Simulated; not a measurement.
# Si: Mo on a Si site, part 2 of 3

What does Mo on a Si site do to the electrons of Si (P6_3/mmc host)? The defect is relaxed in a supercell and its densities are compared with the perfect crystal's.

DFT PBE, scalar-relativistic, plane waves, PAW. Earlier steps stand in the parts before.

### 3 Relaxing the defect cell

Atoms within 3.2 Å of the site are nudged at random by about 0.03 Å, and the nearest get small starting moments, so that symmetry and spin can break.

Input file input.yaml:

```yaml
crystal:
  lattice:
    - [7.5896, 0.0, 0.0]
    - [-3.7948, 6.572786, 0.0]
    - [0.0, 0.0, 12.7099]
  atoms:
    - { symbol: Mo, position: [0.00163003, 0.0025182146, 0.4043435834], spin: 0.5 }
    - { symbol: Si, position: [0.0, 0.5, 0.4062] }
    - { symbol: Si, position: [0.5, 0.0, 0.4062] }
    - { symbol: Si, position: [0.5, 0.5, 0.4062] }
    - { symbol: Si, position: [0.0, 0.0, 0.9062] }
    - { symbol: Si, position: [0.0, 0.5, 0.9062] }
    - { symbol: Si, position: [0.5, 0.0, 0.9062] }
    - { symbol: Si, position: [0.5, 0.5, 0.9062] }
    - { symbol: Si, position: [0.0, 0.0, 0.0938] }
    - { symbol: Si, position: [0.0, 0.5, 0.0938] }
    - { symbol: Si, position: [0.5, 0.0, 0.0938] }
    - { symbol: Si, position: [0.5, 0.5, 0.0938] }
    - { symbol: Si, position: [0.0050985186, 0.0081211354, 0.5942063134], spin: 0.5 }
    - { symbol: Si, position: [0.0, 0.5, 0.5938] }
    - { symbol: Si, position: [0.5, 0.0, 0.5938] }
    - { symbol: Si, position: [0.5, 0.5, 0.5938] }
    - { symbol: Si, position: [0.161565203, 0.3337770159, 0.3438663613], spin: 0.5 }
    - { symbol: Si, position: [0.1665271684, 0.8387857266, 0.3429600512], spin: 0.5 }
    - { symbol: Si, position: [0.666667, 0.333333, 0.3437] }
    - { symbol: Si, position: [0.6614495732, 0.8324233679, 0.3419206694], spin: 0.5 }
    - { symbol: Si, position: [0.333333, 0.166667, 0.8437] }
    - { symbol: Si, position: [0.333333, 0.666667, 0.8437] }
    - { symbol: Si, position: [0.833333, 0.166667, 0.8437] }
    - { symbol: Si, position: [0.833333, 0.666667, 0.8437] }
    - { symbol: Si, position: [0.166667, 0.333333, 0.1563] }
    - { symbol: Si, position: [0.166667, 0.833333, 0.1563] }
    - { symbol: Si, position: [0.666667, 0.333333, 0.1563] }
    - { symbol: Si, position: [0.666667, 0.833333, 0.1563] }
    - { symbol: Si, position: [0.333333, 0.166667, 0.6563] }
    - { symbol: Si, position: [0.333333, 0.666667, 0.6563] }
    - { symbol: Si, position: [0.833333, 0.166667, 0.6563] }
    - { symbol: Si, position: [0.833333, 0.666667, 0.6563] }
magnetization:
  spin_polarized: true
basis:
  ecutwfc: 420
  fft_grid_basis: typed
kpoints:
  mp_grid: { grid: [3, 3, 1] }
hamiltonian:
  xc: pbe
  pseudopotentials: { kind: paw }
scf:
  occupations: { method: gaussian, width: 0.05 }
output:
  forces: true
  stress: false
  eigenvalues: false
  bader: false
  write_density: false
  volumetric_format: npy
  populations: true
relax:
  adjacent_minimum: "off"
  max_steps: 30
  f_tol: 0.05
```

Run with:

```bash
dft run input.yaml --threads 4 --pin off --max-ram 10240MiB --backend cpu --events-out ev --progress --plain --runs-dir out
```

Standard output:

```text
settings of this run that can trade accuracy for cost: output.eigenvalues: false. Do not mix this run's numbers with those of runs without the same settings; the input reference describes each key
Warning: RAYON_NUM_THREADS=4 ignored (pool sized by the plan → 4); use --threads N
Engine: dft, aarch64-unknown-linux-gnu
Pseudopotentials: kind: paw
Pseudopotential: Mo, paw, valence charge 14, recommended cutoff 420 eV (normal), Mo.paw
Pseudopotential: Si, paw, valence charge 4, recommended cutoff 420 eV (normal), Si.paw
Functional definition: PBE
  parameter kappa = 0.804
  parameter beta = 0.06672455060314922
  exchange = pbe_x(kappa = kappa, mu = beta*pi^2/3)
  correlation = pbe_c(beta = beta)
Crystal: 32 atoms, lattice volume = 634.031 Å³
Basis set: ecut = 420 eV, 12427 PW (Γ), exchange–correlation on 108×108×180 points (8 copies of the dense FFT grid, shifted against one another)
Bands: 103, of which v1, the nominal top of the filled ones, is band 69 counted from 1 (68 counted from 0)
Symmetry: 1 space group operations
Space group: P1 (ITA 1), of the structure as read, at distance tolerance 8.6e-5 Å
Magnetic group: BNS 1.1 (UNI 1), of the structure as read, at distance tolerance 8.6e-5 Å
k-points: 5 of 9 (time reversal used)
Non-local potential: Mo, projectors of the file, l = 0: 3, l = 1: 2, l = 2: 2, l = 3: 1
Non-local potential: Si, projectors of the file, l = 0: 2, l = 1: 2, l = 2: 2
PAW form: soft (Blöchl's): semilocal exchange-correlation on the pseudo side does not see the compensation charge
PAW one-centre angular grid: Mo, 590 points (default); XC on 64 Gauss nodes
PAW one-centre angular grid: Si, 110 points (default); XC on 64 Gauss nodes
Initial density: superposition of atomic densities (chi_scale 0.1, normalization cell)
Starting moments: Σ|m| = 2.5 μB on 5 of 32 sites
Initial wavefunctions: pseudopotential atomic-orbital guess
Functional: x = pbe(κ = 0.804, μ = 0.2195149727645171), c = pbe(β = 0.06672455060314922)
SCF iter   1: F=—  HF=-24656.145819 eV  |F-HF|=—  |Δ(HF+E_count)|=         —  Δρ=2.40e-2 (↑2.35e-2 ↓2.40e-2)  dr2=1.35e1  dr2_m=5.76e-2  M=0.749 μB ∫|m|=0.969 μB  β_m=0.30  ethr=3.10e-3  ⟨swp⟩=6.7  Hψ=5036  notcnv=0  defer=28
Mixer restart at iter 1: flushing history
preconditioner: auto → Kerker (q_TF=auto, 2.116 Å⁻¹)  [metal: Δε(μ)=0.011 eV  Ē_g=7.768 eV  σ=0.050 eV  W_gap=0.12  n_scr=98 (ndim 8)  ℏωp=16.8 eV  f_vac=0.000  D(μ)=9.58/eV (n_scr^D=36)]
spin=Collinear: Kerker preconditioning applied to the charge; magnetization (m = ρ↑ − ρ↓) channel mixes plain (no charge-response kernel on spin).
SCF iter   2: F=—  HF=-24658.719214 eV  |F-HF|=—  |Δ(HF+E_count)|=    2.57e0  Δρ=1.83e-2 (↑1.78e-2 ↓1.83e-2)  dr2=7.75e0  dr2_m=3.33e-2  M=0.708 μB ∫|m|=0.870 μB  β_m=0.65  ethr=3.10e-3  ⟨swp⟩=1.8  Hψ=1223  notcnv=0  defer=49
SCF iter   3: F=—  HF=-24662.062023 eV  |F-HF|=—  |Δ(HF+E_count)|=    3.34e0  Δρ=2.89e-3 (↑2.89e-3 ↓2.84e-3)  dr2=1.09e0  dr2_m=9.82e-4  M=0.654 μB ∫|m|=0.701 μB  β_m=0.81  ethr=3.10e-3  ⟨swp⟩=2.7  Hψ=1655  notcnv=0  defer=284
SCF iter   4: F=—  HF=-24661.986133 eV  |F-HF|=—  |Δ(HF+E_count)|=   7.59e-2  Δρ=1.44e-3 (↑1.31e-3 ↓1.44e-3)  dr2=1.27e-1  dr2_m=2.86e-4  M=0.677 μB ∫|m|=0.735 μB  β_m=0.90  ethr=7.92e-4  ⟨swp⟩=1.8  Hψ=1149  notcnv=0  defer=284
SCF iter   5: F=—  HF=-24662.104592 eV  |F-HF|=—  |Δ(HF+E_count)|=         —  Δρ=4.69e-3 (↑4.61e-3 ↓4.69e-3)  dr2=2.61e-2  dr2_m=1.23e-1  M=1.670 μB ∫|m|=1.702 μB  β_m=0.90  ethr=9.21e-5  ⟨swp⟩=2.9  Hψ=1800  notcnv=0  defer=284
Mixer restart at iter 5: flushing history
SCF iter   6: F=—  HF=-24662.113313 eV  |F-HF|=—  |Δ(HF+E_count)|=   8.72e-3  Δρ=2.06e-3 (↑2.06e-3 ↓1.61e-3)  dr2=1.17e-2  dr2_m=1.88e-2  M=1.871 μB ∫|m|=1.946 μB  β_m=0.95  ethr=1.89e-5  ⟨swp⟩=3.0  Hψ=1786  notcnv=0  defer=284
SCF iter   7: F=—  HF=-24662.119467 eV  |F-HF|=—  |Δ(HF+E_count)|=   6.15e-3  Δρ=3.59e-4 (↑3.59e-4 ↓2.82e-4)  dr2=4.11e-3  dr2_m=5.93e-5  M=1.938 μB ∫|m|=2.057 μB  β_m=0.84  ethr=8.44e-6  ⟨swp⟩=2.5  Hψ=1865  notcnv=0  defer=284
SCF iter   8: F=—  HF=-24662.120420 eV  |F-HF|=—  |Δ(HF+E_count)|=   9.53e-4  Δρ=1.38e-4 (↑1.38e-4 ↓1.15e-4)  dr2=8.65e-4  dr2_m=2.30e-5  M=1.940 μB ∫|m|=2.063 μB  β_m=0.92  ethr=2.98e-6  ⟨swp⟩=2.0  Hψ=1730  notcnv=0  defer=284
SCF iter   9: F=—  HF=-24662.120454 eV  |F-HF|=—  |Δ(HF+E_count)|=   3.40e-5  Δρ=6.03e-5 (↑6.03e-5 ↓4.44e-5)  dr2=1.39e-4  dr2_m=6.33e-6  M=1.936 μB ∫|m|=2.063 μB  β_m=0.96  ethr=6.27e-7  ⟨swp⟩=1.4  Hψ=1110  notcnv=0  defer=284
SCF iter  10: F=—  HF=-24662.120483 eV  |F-HF|=—  |Δ(HF+E_count)|=   2.89e-5  Δρ=2.44e-5 (↑2.44e-5 ↓2.18e-5)  dr2=5.50e-5  dr2_m=1.85e-7  M=1.933 μB ∫|m|=2.060 μB  β_m=0.98  ethr=1.01e-7  ⟨swp⟩=2.0  Hψ=1390  notcnv=0  defer=284
SCF iter  11: F=-24662.120474 eV  HF=-24662.120486 eV  |F-HF|=1.28e-5  |Δ(HF+E_count)|=   3.02e-6  Δρ=1.54e-5 (↑1.54e-5 ↓8.82e-6)  dr2=1.48e-5  dr2_m=2.40e-7  M=1.933 μB ∫|m|=2.060 μB  ethr=3.98e-8  ⟨swp⟩=2.0  Hψ=2862  notcnv=0
SCF 1 converged in 11 iterations: F = -24662.120474 eV  dr2 = 1.48e-5
relax step   1: F+E_penalty+E_count = -24662.12047355 eV  Δ(F+E_penalty+E_count) = +0.000e0 eV  max|allowed force component| = 1.275e0 eV/Å  Δτ_max = 0.0000 Å  (11 SCF iters, dr2 threshold 6.25e-5 eV, accepted)
Initial density: handed on by an earlier stage of this run
Starting moments: Σ|m| = 2.5 μB on 5 of 32 sites; this step starts from the density that it was given
Initial wavefunctions: those handed on with the density
iter 1 solved again at ethr=8.55e-5 eV; its pass at ethr=3.10e-3 eV (dr2=1.18e-1 eV) is discarded
SCF iter   1: F=—  HF=-24662.356417 eV  |F-HF|=—  |Δ(HF+E_count)|=         —  Δρ=2.81e-3 (↑1.78e-3 ↓2.81e-3)  dr2=1.19e-1  dr2_m=1.45e-2  M=1.996 μB ∫|m|=2.148 μB  β_m=0.30  ethr=8.55e-5  ⟨swp⟩=1.2  Hψ=3210  notcnv=0  defer=286
preconditioner: auto → Resta (q_TF=auto, 2.116 Å⁻¹)  ε∞=5.8  [insulator: Δε(μ)=0.107 eV  Ē_g=7.694 eV  σ=0.050 eV  W_gap=0.87  n_scr=98 (ndim 8)  ℏωp=16.8 eV  f_vac=0.000  D(μ)=1.32/eV (n_scr^D=2)  ε∞_Penn≈5.8]
spin=Collinear: Resta preconditioning applied to the charge; magnetization (m = ρ↑ − ρ↓) channel mixes plain (no charge-response kernel on spin).
SCF iter   2: F=—  HF=-24662.383551 eV  |F-HF|=—  |Δ(HF+E_count)|=   2.71e-2  Δρ=1.99e-3 (↑1.35e-3 ↓1.99e-3)  dr2=4.29e-2  dr2_m=8.51e-3  M=1.995 μB ∫|m|=2.152 μB  β_m=0.57  ethr=8.55e-5  ⟨swp⟩=2.0  Hψ=1134  notcnv=0  defer=286
SCF iter   3: F=—  HF=-24662.402333 eV  |F-HF|=—  |Δ(HF+E_count)|=   1.88e-2  Δρ=4.79e-4 (↑3.18e-4 ↓4.79e-4)  dr2=2.01e-3  dr2_m=5.71e-4  M=1.996 μB ∫|m|=2.164 μB  β_m=0.65  ethr=3.11e-5  ⟨swp⟩=2.0  Hψ=1756  notcnv=0  defer=286
SCF iter   4: F=—  HF=-24662.403000 eV  |F-HF|=—  |Δ(HF+E_count)|=   6.67e-4  Δρ=1.01e-4 (↑1.01e-4 ↓6.96e-5)  dr2=1.58e-4  dr2_m=2.06e-5  M=1.995 μB ∫|m|=2.169 μB  β_m=0.73  ethr=1.46e-6  ⟨swp⟩=2.4  Hψ=1791  notcnv=0  defer=286
SCF iter   5: F=—  HF=-24662.403190 eV  |F-HF|=—  |Δ(HF+E_count)|=   1.90e-4  Δρ=2.83e-5 (↑2.83e-5 ↓2.35e-5)  dr2=2.37e-5  dr2_m=1.78e-6  M=1.995 μB ∫|m|=2.170 μB  β_m=0.87  ethr=1.14e-7  ⟨swp⟩=2.0  Hψ=1717  notcnv=0  defer=286
SCF iter   6: F=-24662.403207 eV  HF=-24662.403207 eV  |F-HF|=3.92e-8  |Δ(HF+E_count)|=   1.77e-5  Δρ=7.70e-6 (↑7.70e-6 ↓7.14e-6)  dr2=1.34e-6  dr2_m=1.80e-7  M=1.995 μB ∫|m|=2.171 μB  ethr=1.72e-8  ⟨swp⟩=1.8  Hψ=2931  notcnv=0
SCF 2 converged in 6 iterations: F = -24662.403207 eV  dr2 = 1.34e-6
relax step   2: F+E_penalty+E_count = -24662.40320724 eV  Δ(F+E_penalty+E_count) = -2.827e-1 eV  max|allowed force component| = 1.866e-1 eV/Å  Δτ_max = 0.0838 Å  (6 SCF iters, dr2 threshold 1.00e-4 eV, accepted)
SCF iter   1: F=—  HF=-24662.414159 eV  |F-HF|=—  |Δ(HF+E_count)|=         —  Δρ=8.49e-4 (↑5.87e-4 ↓8.49e-4)  dr2=7.55e-3  dr2_m=1.26e-3  M=1.995 μB ∫|m|=2.174 μB  β_m=0.65  ethr=7.85e-5  ⟨swp⟩=3.4  Hψ=2032  notcnv=0  defer=286
preconditioner: auto → Resta (q_TF=auto, 2.116 Å⁻¹)  ε∞=5.8  [insulator: Δε(μ)=0.117 eV  Ē_g=7.695 eV  σ=0.050 eV  W_gap=0.90  n_scr=98 (ndim 8)  ℏωp=16.8 eV  f_vac=0.000  D(μ)=1.43/eV (n_scr^D=2)  ε∞_Penn≈5.8]
spin=Collinear: Resta preconditioning applied to the charge; magnetization (m = ρ↑ − ρ↓) channel mixes plain (no charge-response kernel on spin).
SCF iter   2: F=—  HF=-24662.414978 eV  |F-HF|=—  |Δ(HF+E_count)|=   8.19e-4  Δρ=3.71e-4 (↑2.62e-4 ↓3.71e-4)  dr2=1.01e-3  dr2_m=2.68e-4  M=1.996 μB ∫|m|=2.175 μB  β_m=0.65  ethr=5.47e-6  ⟨swp⟩=2.0  Hψ=1853  notcnv=0  defer=286
SCF iter   3: F=—  HF=-24662.415582 eV  |F-HF|=—  |Δ(HF+E_count)|=   6.04e-4  Δρ=8.71e-5 (↑6.38e-5 ↓8.71e-5)  dr2=7.87e-5  dr2_m=1.74e-5  M=1.996 μB ∫|m|=2.176 μB  β_m=0.74  ethr=7.34e-7  ⟨swp⟩=2.0  Hψ=1721  notcnv=0  defer=286
SCF iter   4: F=—  HF=-24662.415648 eV  |F-HF|=—  |Δ(HF+E_count)|=   6.56e-5  Δρ=2.23e-5 (↑1.78e-5 ↓2.23e-5)  dr2=1.04e-5  dr2_m=1.25e-6  M=1.996 μB ∫|m|=2.177 μB  β_m=0.87  ethr=5.70e-8  ⟨swp⟩=2.1  Hψ=1724  notcnv=0  defer=286
SCF iter   5: F=—  HF=-24662.415652 eV  |F-HF|=—  |Δ(HF+E_count)|=   4.50e-6  Δρ=5.84e-6 (↑5.09e-6 ↓5.84e-6)  dr2=7.14e-7  dr2_m=8.37e-8  M=1.996 μB ∫|m|=2.177 μB  β_m=0.94  ethr=7.55e-9  ⟨swp⟩=2.4  Hψ=1723  notcnv=0  defer=286
SCF iter   6: F=—  HF=-24662.415653 eV  |F-HF|=—  |Δ(HF+E_count)|=   6.40e-7  Δρ=1.88e-6 (↑1.88e-6 ↓1.66e-6)  dr2=1.37e-7  dr2_m=5.65e-9  M=1.996 μB ∫|m|=2.177 μB  β_m=0.97  ethr=5.18e-10  ⟨swp⟩=2.0  Hψ=1717  notcnv=0  defer=286
SCF iter   7: F=—  HF=-24662.415653 eV  |F-HF|=—  |Δ(HF+E_count)|=   3.60e-7  Δρ=9.44e-7 (↑8.38e-7 ↓9.44e-7)  dr2=5.61e-8  dr2_m=1.52e-9  M=1.996 μB ∫|m|=2.177 μB  β_m=0.98  ethr=9.95e-11  ⟨swp⟩=2.9  Hψ=1729  notcnv=0  defer=286
SCF iter   8: F=-24662.415653 eV  HF=-24662.415653 eV  |F-HF|=2.50e-8  |Δ(HF+E_count)|=   4.43e-8  Δρ=5.46e-7 (↑4.32e-7 ↓5.46e-7)  dr2=2.77e-8  dr2_m=2.63e-10  M=1.996 μB ∫|m|=2.177 μB  ethr=4.06e-11  ⟨swp⟩=2.0  Hψ=3293  notcnv=0
SCF 3 converged in 8 iterations: F = -24662.415653 eV  dr2 = 2.77e-8
relax step   3: F+E_penalty+E_count = -24662.41565304 eV  Δ(F+E_penalty+E_count) = -1.245e-2 eV  max|allowed force component| = 2.899e-2 eV/Å  Δτ_max = 0.0318 Å  (8 SCF iters, accepted)
SCF converged after 8 iterations
Magnetization: 1.9956 μB (69.9978 up, 68.0022 down)
Absolute magnetization: 2.1806 μB (∫|ρ↑−ρ↓|, with the PAW one-centre terms)
Spin contamination: 0.0325 ħ² per cell (⟨S²⟩ above its minimum at these occupations)
Per-site moments (μB) at R_I (Å): [(1.1068151732275375, 0.9964238137275557), (0.023055643974580382, 0.9624931142276815), (0.0226676147507263, 0.9622409637021434), (0.02270212162596434, 0.9622362211516433), (-0.00010298272818448642, 0.9658457639792528), (0.00224152731558297, 0.9599542155737164), (0.0021832918209733357, 0.960030359313454), (0.002200065866783282, 0.9599967599475475), (-0.0016762991703599156, 0.9642672299273755), (0.001644146258101461, 0.9605351263457312), (0.0016450019029448538, 0.9605725980977048), (0.0016519761185392057, 0.9605415202820422), (-0.009238160112346273, 0.9581523513222046), (0.0001826186773717183, 0.9629171029370206), (8.069271097392469e-5, 0.96262595908718), (0.00010574318397327789, 0.962762887438415), (-0.008183658761866818, 0.9651930858470475), (-0.008205834601042048, 0.9652542721225509), (-0.00021454329986903082, 0.9622362211516433), (-0.008427533345646266, 0.9649556634080453), (0.0028679147052796767, 0.9600367124213066), (-0.0002982037322147868, 0.9640676928592444), (0.002919382049726706, 0.9599542155737164), (0.0029697930805474035, 0.9599967599475475), (0.009014328839961103, 0.9605351263457312), (0.008956654482080247, 0.9605571304102045), (-3.853878906819297e-5, 0.9638824490363006), (0.00875553176822998, 0.9605724280351321), (0.00884003225379696, 0.958443442870493), (0.0003939711884240295, 0.9627161866369521), (0.009061464066997673, 0.9585414150121095), (0.009142060931566564, 0.9581523513222046)]
Free energy (F): -24662.415653 eV
Harris-Foulkes:  -24662.415653 eV  (|F-HF|=2.50e-8)
Internal energy: -24662.414124 eV  (E = F + TS)
E sigma→0 (E₀):  -24662.414888 eV
Entropy (-TS):   -0.001529 eV (-0.048 meV/atom)
Fermi energy:    6.625876 eV
--- Per-component energies (eV) ---
  E_band       = -55.073298
  E_kinetic    = 1703.532599
  E_local      = -2870.740081  (includes V_loc(G=0)·N_el)
  E_nonlocal   = 956.888624
  E_hartree    = 1030.376042
  E_xc         = -1897.414195
  E_vxc        = -1681.880736  (∫ρ·V_xc dr)
  E_paw        = -19100.305948  (= ΣΔE_a)
  E_vpaw       = -223.633070  (= ΣTr[D̂ρ^β])
  E_aug_tail   = 0.000231  (compensation charges beyond the density's cutoff)
  E_ewald      = -4484.751397
  E_smearing   = -0.001529  (= −TS)
  E_closure    = -0.000000  (closes the sum)
  Σ components = -24662.415653   (vs F -24662.415653, Δ=0.00e0)
--- Forces (eV/Å), atoms counted from 1 ---
  atom   1  Mo     0.00331161    -0.00249684     0.00980197
  atom   2  Si    -0.00372859    -0.00453116    -0.00977647
  atom   3  Si     0.00200240    -0.00219611    -0.01488756
  atom   4  Si     0.00082269     0.00174183    -0.00979333
  atom   5  Si     0.00023614     0.00404470    -0.00816683
  atom   6  Si     0.00404569     0.00089510    -0.00770813
  atom   7  Si    -0.00132118    -0.00337016    -0.00818109
  atom   8  Si    -0.00549139    -0.00171338    -0.00889974
  atom   9  Si    -0.00323490    -0.00611069    -0.00459837
  atom  10  Si    -0.00420243     0.00259956     0.01236378
  atom  11  Si     0.00054165     0.00042797     0.01212189
  atom  12  Si     0.00186235     0.00418600     0.00955738
  atom  13  Si    -0.00107092     0.00316679     0.00367043
  atom  14  Si     0.00302153     0.00561102    -0.01245305
  atom  15  Si     0.00183743    -0.00004632    -0.00987758
  atom  16  Si    -0.00312318     0.00665284    -0.00388835
  atom  17  Si     0.00522148    -0.00978368    -0.00276044
  atom  18  Si    -0.01036017     0.00178387     0.00177021
  atom  19  Si     0.00325325     0.00265005     0.00257661
  atom  20  Si     0.01376794     0.01237116     0.00259333
  atom  21  Si    -0.02151951    -0.01556881     0.00679224
  atom  22  Si    -0.00047069     0.00362699     0.00047420
  atom  23  Si     0.02243537    -0.01596657     0.00748881
  atom  24  Si     0.00224394     0.02898826     0.01382144
  atom  25  Si    -0.00276657    -0.01011759     0.00029261
  atom  26  Si    -0.01044534     0.00996394     0.00347082
  atom  27  Si     0.00323860    -0.00225581    -0.00061111
  atom  28  Si     0.00335926     0.00505076     0.00186349
  atom  29  Si    -0.00188153     0.00381967     0.00249682
  atom  30  Si    -0.00069795    -0.00459373     0.01250095
  atom  31  Si    -0.00185971     0.00717750    -0.00258996
  atom  32  Si     0.00096900    -0.02600826     0.00050879
  max |Σ_I F_I| component: 2.62e-5 eV/Å
--- Relaxed structure (3 steps of the walk, 3 accepted, 0 SCFs on fresh bases) ---
  F+E_penalty+E_count = -24662.41565304 eV   max|allowed force component| = 2.899e-2 eV/Å
  atoms:
    - { symbol: Mo, position: [-0.001179630670787399, 0.00019054871225542618, 0.41084241394137844] }
    - { symbol: Si, position: [-0.002051791582807827, 0.500438597360037, 0.408126088115226] }
    - { symbol: Si, position: [0.5010815205530553, 0.002556464845084633, 0.4081417778176594] }
    - { symbol: Si, position: [0.4998853052728198, 0.49854758865491594, 0.4080384101634125] }
    - { symbol: Si, position: [-9.376013568375402e-5, 0.00037756764440100097, 0.9073417470980691] }
    - { symbol: Si, position: [4.888093228588852e-5, 0.5006575337438535, 0.9069428013091334] }
    - { symbol: Si, position: [0.4999591327366044, 0.0002980703672304069, 0.9070052886639101] }
    - { symbol: Si, position: [0.4999077858666467, 0.5005499131248612, 0.9070500422790858] }
    - { symbol: Si, position: [0.00039318686153597127, 0.0005544825283574505, 0.09217670284441805] }
    - { symbol: Si, position: [-0.00021438845582583133, 0.5001425930204851, 0.09130233207536935] }
    - { symbol: Si, position: [0.5001684544052316, 0.0004318044670283671, 0.09135018539106529] }
    - { symbol: Si, position: [0.5001148079416061, 0.5003479595876343, 0.09140092528579681] }
    - { symbol: Si, position: [0.0005268015565681305, 0.0013151029550621848, 0.6024342519368447] }
    - { symbol: Si, position: [-0.00027676136318705025, 0.5006547808399401, 0.592595575628514] }
    - { symbol: Si, position: [0.49985947628164207, 0.0002044619486032729, 0.59255818383786] }
    - { symbol: Si, position: [0.5000788993500869, 0.5005345921104626, 0.5924585605452825] }
    - { symbol: Si, position: [0.16925431333849378, 0.34115637085578354, 0.33992299086820543] }
    - { symbol: Si, position: [0.1705766700051962, 0.8309712168326783, 0.3398094536774064] }
    - { symbol: Si, position: [0.6665480367923249, 0.3338469068813336, 0.342314298072051] }
    - { symbol: Si, position: [0.6578798525153794, 0.8289624632652057, 0.3397742696817605] }
    - { symbol: Si, position: [0.3347140527959236, 0.16783161549999256, 0.8443995971580374] }
    - { symbol: Si, position: [0.33327569092979153, 0.6670658253850833, 0.8427755845694387] }
    - { symbol: Si, position: [0.8326691532194829, 0.1679321985515292, 0.8443474428647206] }
    - { symbol: Si, position: [0.8324494388844754, 0.6657429364192505, 0.844170935077278] }
    - { symbol: Si, position: [0.1674543104898375, 0.33522407434059537, 0.1544136046666825] }
    - { symbol: Si, position: [0.16745315390526386, 0.83281758191151, 0.15430234115572727] }
    - { symbol: Si, position: [0.6665867673486564, 0.333638118586421, 0.15552726338401363] }
    - { symbol: Si, position: [0.6655690169239737, 0.8330904681289701, 0.15431662934462817] }
    - { symbol: Si, position: [0.3371516500407823, 0.16902414569860072, 0.6582458812692364] }
    - { symbol: Si, position: [0.33313777149223806, 0.6669163420160322, 0.6558945794823786] }
    - { symbol: Si, position: [0.8314633991259391, 0.16894301210024182, 0.6581993749129039] }
    - { symbol: Si, position: [0.8318782958424509, 0.6646611220165594, 0.6580174455825055] }
--- Löwdin populations: 32 sites ---
  site symbol       q [e]    m [muB]
     0     Mo     13.7810     1.7968
     1     Si      3.9607     0.0570
     2     Si      3.9604     0.0562
     3     Si      3.9604     0.0563
     4     Si      3.9629    -0.0014
     5     Si      3.9528     0.0050
     6     Si      3.9529     0.0049
     7     Si      3.9528     0.0049
     8     Si      3.9428    -0.0040
     9     Si      3.9506     0.0025
    10     Si      3.9506     0.0025
    11     Si      3.9506     0.0025
    12     Si      4.0238    -0.0468
    13     Si      3.9491     0.0014
    14     Si      3.9491     0.0011
    15     Si      3.9491     0.0012
    16     Si      4.0246    -0.0455
    17     Si      4.0247    -0.0455
    18     Si      3.9570     0.0020
    19     Si      4.0247    -0.0457
    20     Si      3.9641     0.0061
    21     Si      3.9666    -0.0006
    22     Si      3.9640     0.0061
    23     Si      3.9641     0.0062
    24     Si      3.9605     0.0223
    25     Si      3.9607     0.0222
    26     Si      3.9655    -0.0012
    27     Si      3.9607     0.0217
    28     Si      3.9704     0.0202
    29     Si      3.9616     0.0005
    30     Si      3.9706     0.0208
    31     Si      3.9706     0.0209
  spilling = 0.008987 (of n_electrons = 138.000000)
settings of this run that can trade accuracy for cost: output.eigenvalues: false. Do not mix this run's numbers with those of runs without the same settings; the input reference describes each key
```

It took 65 s on 4 threads of Arm Neoverse V2, shared host; peak memory 1.7 GiB.

| step | energy from step 1 (eV) | largest force component (eV/Å) |
| --- | --- | --- |
| 1 | 0.000 | 1.275 |
| 2 | -0.283 | 0.187 |
| 3 | -0.295 | 0.029 |

(Continued in part 3 of 3.)
